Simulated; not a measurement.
# Ionising ytterbium step by step, Yb to Yb³⁺

How much does each further electron of ytterbium cost? Each ion is computed in its NIST ground configuration. Each value is a difference of total energies (Δ-SCF).

Program: a radial shooting solver on a logarithmic mesh, Libxc functionals. Level of theory: Dirac Kohn-Sham, PBE, spin-unpolarised, spherical densities, point nucleus; open shells fill j = l - 1/2 first. These are calculated values, not measurements, unless marked.

## Step 1: The system

| Property | Result |
| --- | --- |
| element | ytterbium (Z = 70) |
| charges | 0 to 3 |
| first configuration | [Xe] 4f14 6s2 |
| last configuration | [Xe] 4f13 |

## Step 2: Yb, [Xe] 4f14 6s2

The run's settings:

```text
Z 70
configuration [Xe] 4f14 6s2
relativity Dirac
functional pbe,pbe
spin unpolarised
j_filling energy
nucleus point
c 137.035999084
```

## Step 3: Yb⁺, [Xe] 4f14 6s1

Input: that of step 2 with these lines changed.

```diff
@@ -1,3 +1,3 @@
 Z 70
-configuration [Xe] 4f14 6s2
+configuration [Xe] 4f14 6s1
 relativity Dirac
```

## Step 4: Yb²⁺, [Xe] 4f14

Input: that of step 3 with these lines changed.

```diff
@@ -1,3 +1,3 @@
 Z 70
-configuration [Xe] 4f14 6s1
+configuration [Xe] 4f14 6s0 5d0
 relativity Dirac
```

## Step 5: Yb³⁺, [Xe] 4f13

Input: that of step 4 with these lines changed.

```diff
@@ -1,3 +1,3 @@
 Z 70
-configuration [Xe] 4f14 6s0 5d0
+configuration [Xe] 4f13 6s0 5d0
 relativity Dirac
```

What does the calculation give? Wanted: for each run, species; configuration; Δ-SCF; −ε(HOMO); NIST; error.

The runs gave:

| species | configuration | Δ-SCF (eV) | −ε(HOMO) (eV) | NIST (eV) | error (%) |
| --- | --- | --- | --- | --- | --- |
| Yb | [Xe] 4f14 6s2 | 6.538 | 2.443 | 6.254 (exp.) | +4.5 |
| Yb⁺ | [Xe] 4f14 6s1 | 12.248 | 9.155 | 12.179 (exp.) | +0.6 |
| Yb²⁺ | [Xe] 4f14 | 25.890 | 17.032 | 25.05 (semi-emp.) | +3.3 |

Reference values: NIST Atomic Spectra Database (exp. measured, semi-emp. semi-empirical, theory a theoretical value adopted there). The steepest step, after dividing by the final charge, comes at Yb²⁺ in [Xe] 4f14, where the value goes from 12.248 to 25.890 eV. The Δ-SCF values miss the measured or semi-empirical entries by +2.8 % in the signed mean; the largest miss is +4.5 % (Yb). Minus the highest eigenvalue gives 37 to 75 % of the Δ-SCF value along the ladder. Spin polarisation and multiplet splitting are left out, so open shells lie too high by an amount that depends on their filling.

**Sources of the measured values.**

From NIST Atomic Spectra Database: ionisation energy of Yb 6.25416 eV; ionisation energy of Yb⁺ 12.1792 eV.

Timing: 4 timed runs behind this needed 0.24 to 4.9 s of wall time each, on one thread (processor not recorded).
